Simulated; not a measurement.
**LaGa2: stress in a strained cell**

Aim: deform LaGa2 (equal xx and yy strain of -1 %) and compute stress, forces and field gradients with LAPW, PAW and all-electron datasets made for the crystal.

Method: DFT PBEsol, scalar-relativistic.

## (1) The system as given

Symmetry: P6/mmm, No. 191, hexagonal system. The conventional cell has a = 4.309 Å, b = 4.309 Å, c = 4.425 Å, α = 90.00°, β = 90.00°, γ = 120.00°. La (site symmetry 6/mmm) is surrounded by 12 Ga at 3.33 Å. Ga (site symmetry -6m2) has 3 Ga at 2.49 Å in its first shell of neighbours.

Coordinates:

```xyz
3
Lattice="4.3092 0.0000 0.0000 -2.1546 3.7319 0.0000 0.0000 0.0000 4.4251" Properties=species:S:1:pos:R:3 pbc="T T T"
La    0.0000    0.0000    0.0000
Ga    2.1546    1.2440    2.2125
Ga    0.0000    2.4879    2.2125
```

Atoms are numbered in the order of the input: La1, Ga2, Ga3.

## (2) The deformed structure

Space group P6/mmm before, P6/mmm after.

## (3) Full-potential LAPW

File input.yaml:

```yaml
crystal:
  lattice:
    - [4.2661094275, 0.0, 0.0]
    - [-2.1330547138, 3.6945591395, 0.0]
    - [0.0, 0.0, 4.4251]
  atoms:
    - { symbol: La, position: [0.0, 0.0, 0.0] }
    - { symbol: Ga, position: [0.6666666667, 0.3333333333, 0.5] }
    - { symbol: Ga, position: [0.3333333333, 0.6666666667, 0.5] }
kpoints:
  mp_grid: { grid: [11, 11, 9] }
  band_path:
    path:
      - [0.0, 0.0, 0.0]
      - [0.5, 0.0, 0.0]
      - [0.3333333333, 0.3333333333, 0.0]
      - [0.0, 0.0, 0.0]
      - [0.0, 0.0, 0.5]
      - [0.5, 0.0, 0.5]
      - [0.3333333333, 0.3333333333, 0.5]
      - [0.0, 0.0, 0.5]
      - [0.5, 0.0, 0.5]
    npoints: 5
scf:
  occupations: { method: fermi_dirac, width: 0.05 }
hamiltonian:
  xc: pbesol
  pseudopotentials: { kind: all_electron, lapw: { basis_error: 0.0005 } }
output:
  forces: true
  stress: true
  eigenvalues: true
```

On the command line:

```
$ dft run input.yaml --threads 1 --pin off --max-ram 4096MiB --backend cpu --events-out ev --progress --plain --runs-dir out
```

Standard output (excerpt; [...] marks lines left out):

```text
LAPW: plane waves up to 9.481 Å⁻¹, error target 5.0e-4 eV per atom; small_component_spin mean_spin; Ga in spheres of 1.232 Å, 21 of its electrons in bands, Dirac shells []; La in spheres of 1.232 Å, 29 of its electrons in bands, Dirac shells []
[...]
Pseudopotentials: kind: all_electron
Pseudopotential: La, LAPW, valence charge 29, Koelling and Harmon's equation, gaussian nucleus
Pseudopotential: Ga, LAPW, valence charge 21, Koelling and Harmon's equation, gaussian nucleus
Functional definition: PBEsol
[...]
Crystal: 3 atoms, lattice volume = 69.746 Å³
Basis set: ecut = 342.44615888699343 eV, 1021 PW (Γ), exchange–correlation at level 2
Bands: 43, of which v1, the nominal top of the filled ones, is band 36 counted from 1 (35 counted from 0)
Symmetry: 24 space group operations
Space group: P6/mmm (ITA 191), of the structure as read, at distance tolerance 4.1e-5 Å
k-points: 80 of 1089
[...]
SCF iter   1: F=—  HF=-336741.836903 eV  |F-HF|=—  |Δ(HF+E_count)|=         —  Δρ=1.51e-2  dr2=1.38e-1  ethr=1.93e-4  ⟨swp⟩=2.9  Hψ=22781  notcnv=0
[...]
SCF iter   9: F=-336741.665063 eV  HF=-336741.665063 eV  |F-HF|=2.57e-8  |Δ(HF+E_count)|=   2.72e-7  Δρ=4.79e-6  dr2=4.31e-8  ethr=7.09e-10  ⟨swp⟩=3.0  Hψ=10193  notcnv=0
[...]
NSCF: frozen V_eff on 41 k-points
SCF converged after 9 iterations
Free energy (F): -336741.665063 eV
[...]
E sigma→0 (E₀):  -336741.658360 eV
Entropy (-TS):   -0.013406 eV (-4.469 meV/atom)
Fermi energy:    13.317429 eV
[...]
--- Forces (eV/Å), atoms counted from 1 ---
  atom   1  La     0.00000000    -0.00000000     0.00000000
  atom   2  Ga     0.00000000     0.00000000     0.00000000
  atom   3  Ga    -0.00000000    -0.00000000     0.00000000
[...]
--- Stress (GPa, compression-positive) ---
       -0.006415       0.000000       0.000000
        0.000000      -0.006415       0.000000
        0.000000       0.000000      -0.942484
  P = ⅓ Tr σ = -0.3184 GPa (-3.184 kbar)
--- Band table (eV; the first three rows and the last of 80) ---
[...]
```

Wall time 1.7 min (1 thread of Arm Neoverse V1, shared host); peak memory 0.77 GiB.

Result: pressure -0.32 GPa; no gap.

## (4) PAW with frozen cores

File input.yaml:

```yaml
crystal:
  lattice:
    - [4.2661094275, 0.0, 0.0]
    - [-2.1330547138, 3.6945591395, 0.0]
    - [0.0, 0.0, 4.4251]
  atoms:
    - { symbol: La, position: [0.0, 0.0, 0.0] }
    - { symbol: Ga, position: [0.6666666667, 0.3333333333, 0.5] }
    - { symbol: Ga, position: [0.3333333333, 0.6666666667, 0.5] }
kpoints:
  mp_grid: { grid: [11, 11, 9] }
scf:
  occupations: { method: fermi_dirac, width: 0.05 }
hamiltonian:
  xc: pbesol
  pseudopotentials: { kind: paw }
output:
  forces: true
  stress: true
  eigenvalues: true
  efg: { contact_densities: true }
```

On the command line:

```
$ dft run input.yaml --threads 1 --pin off --max-ram 4096MiB --backend cpu --events-out ev --progress --plain --runs-dir out
```

Standard output (excerpt; [...] marks lines left out):

```text
La: output.efg is read without spin–orbit coupling, which moves field gradients at and beside such atoms by some per cent and up to a factor of two; PAW files take it under magnetization.noncollinear and magnetization.spin_orbit
[...]
Pseudopotentials: kind: paw
Pseudopotential: La, paw, valence charge 11, recommended cutoff 420 eV (normal)
Pseudopotential: Ga, paw, valence charge 13, recommended cutoff 420 eV (normal)
[... 1 set-up line as earlier in the session ...]
[...]
Crystal: 3 atoms, lattice volume = 69.746 Å³
Basis set: ecut = 420 eV, 1365 PW (Γ), exchange–correlation on 60×60×60 points (8 copies of the dense FFT grid, shifted against one another)
Bands: 23, of which v1, the nominal top of the filled ones, is band 19 counted from 1 (18 counted from 0)
[... 2 set-up lines as earlier in the session ...]
k-points: 80 of 1089
[...]
  atom   2  Ga     0.00000000     0.00000000     0.00000000
  atom   3  Ga    -0.00000000    -0.00000000     0.00000000
[...]
--- Stress (GPa, compression-positive) ---
       -0.040469       0.000000       0.000000
        0.000000      -0.040469       0.000000
        0.000000       0.000000      -0.980899
  P = ⅓ Tr σ = -0.3539 GPa (-3.539 kbar)
--- PAW observables at the nuclei: V_zz in 10²¹ V/m², potentials from the cell's mean, atoms counted from 1 ---
  atom   1  La V_zz =    +3.986579   η = 0.0000   by run symmetry: allowed
            electrostatic potential = -9875.792829 V   contact ρ = 2244022.999367 e/Å³
  atom   2  Ga V_zz =    +0.066525   η = 0.0000   by run symmetry: allowed
            electrostatic potential = -4135.179732 V   contact ρ = 187053.622829 e/Å³
  atom   3  Ga V_zz =    +0.066525   η = 0.0000   by run symmetry: allowed
            electrostatic potential = -4135.179732 V   contact ρ = 187053.622829 e/Å³
--- Band table (eV; the first three rows and the last of 80) ---
[... band rows left out ...]
[...]
```

Run time: 11 s. Hardware: 1 thread of Arm Neoverse V1, shared host; peak memory 0.48 GiB.

This run gives: pressure -0.35 GPa; no gap; Vzz La1 3.99 (η = 0.00), Ga2 0.07 (η = 0.00) (10²¹ V/m²).

## (5) All-electron PAW on datasets made for the crystal

Edit input.yaml of step 4 so:

```diff
@@ -15,3 +15,3 @@
   xc: pbesol
-  pseudopotentials: { kind: paw }
+  pseudopotentials: { kind: all_electron, datasets: crystal }
 output:
```

On the command line:

```
$ dft run input.yaml --threads 1 --pin off --max-ram 4096MiB --backend cpu --events-out ev --progress --plain --runs-dir out
```

Standard output (excerpt; [...] marks lines left out):

```text
[...]
La: output.efg is read without spin–orbit coupling, which moves field gradients at and beside such atoms by some per cent and up to a factor of two; PAW files take it under magnetization.noncollinear and magnetization.spin_orbit
[...]
[... 1 set-up line as earlier in the session ...]
Pseudopotential: La, paw, valence charge 11, recommended cutoff 300 eV (normal), Koelling and Harmon's equation, gaussian nucleus
Pseudopotential: Ga, paw, valence charge 13, recommended cutoff 300 eV (normal), Koelling and Harmon's equation, gaussian nucleus
[... 1 set-up line as earlier in the session ...]
[...]
Crystal: 3 atoms, lattice volume = 69.746 Å³
Basis set: ecut = 300 eV, 805 PW (Γ), exchange–correlation on 50×50×50 points (8 copies of the dense FFT grid, shifted against one another)
Bands: 23, of which v1, the nominal top of the filled ones, is band 19 counted from 1 (18 counted from 0)
[...]
       -0.005767       0.000000       0.000000
        0.000000      -0.005767       0.000000
        0.000000       0.000000      -0.944471
  P = ⅓ Tr σ = -0.3187 GPa (-3.187 kbar)
--- PAW observables at the nuclei: V_zz in 10²¹ V/m², potentials from the cell's mean, atoms counted from 1 ---
  atom   1  La V_zz =    +4.004160   η = 0.0000   by run symmetry: allowed
            electrostatic potential = -9873.699069 V   contact ρ = 2243571.429970 e/Å³
  atom   2  Ga V_zz =    +0.081774   η = 0.0000   by run symmetry: allowed
            electrostatic potential = -4133.582176 V   contact ρ = 187121.638610 e/Å³
  atom   3  Ga V_zz =    +0.081774   η = 0.0000   by run symmetry: allowed
            electrostatic potential = -4133.582176 V   contact ρ = 187121.638610 e/Å³
--- Band table (eV; the first three rows and the last of 80) ---
  k-point 0: bands = ["-19.0482", "-2.7766", "-2.5764", "-2.5764", "-1.1320", "-1.0593", "-1.0593", "-1.0206", "-1.0206", "-0.8532", "-0.8532", "-0.7753", "-0.7753", "-0.7262", "4.2613", "12.7287", "12.7287", "13.0333", "13.2749", "13.9103"]
[...]
```

Wall time 29 s (1 thread of Arm Neoverse V1, shared host); peak memory 0.72 GiB.

This run gives: pressure -0.32 GPa; no gap; Vzz La1 4.00 (η = 0.00), Ga2 0.08 (η = 0.00) (10²¹ V/m²).

## (6) Stress and forces compared

Stress (GPa, compression positive):

```csv
method,xx,yy,zz,yz,xz,xy
LAPW,-0.01,-0.01,-0.94,0.00,0.00,0.00
PAW,-0.04,-0.04,-0.98,0.00,0.00,0.00
crystal datasets,-0.01,-0.01,-0.94,0.00,0.00,0.00
```

| method | pressure (GPa) | Vzz La1 (10²¹ V/m²) | Vzz Ga2 (10²¹ V/m²) | SCF cycles, by the record's count |
| --- | --- | --- | --- | --- |
| LAPW | -0.32 | – | – | 9 |
| PAW | -0.35 | 3.99 | 0.07 | 7 |
| crystal datasets | -0.32 | 4.00 | 0.08 | 9 |

## (7) Results

```
                                 quantity                                              value
                                 pressure  LAPW -0.32, PAW -0.35, crystal datasets -0.32 GPa
largest shear or deviatoric stress (LAPW)                                           0.62 GPa
```

What this shows: The largest part of the stress beyond the pressure is 0.62 GPa in size, in the zz component; the atoms are carried along and not relaxed. No run of the undeformed cell stands beside it, so pressure and stress hold what the given cell had before the change, as far as its symmetry allows. PAW: stress within 0.04 GPa of LAPW. Crystal datasets: stress within 0.01 GPa of LAPW. Spin-orbit coupling is left out, though the cell holds La; in elements this heavy it can shift bands and gaps by tenths of an eV.
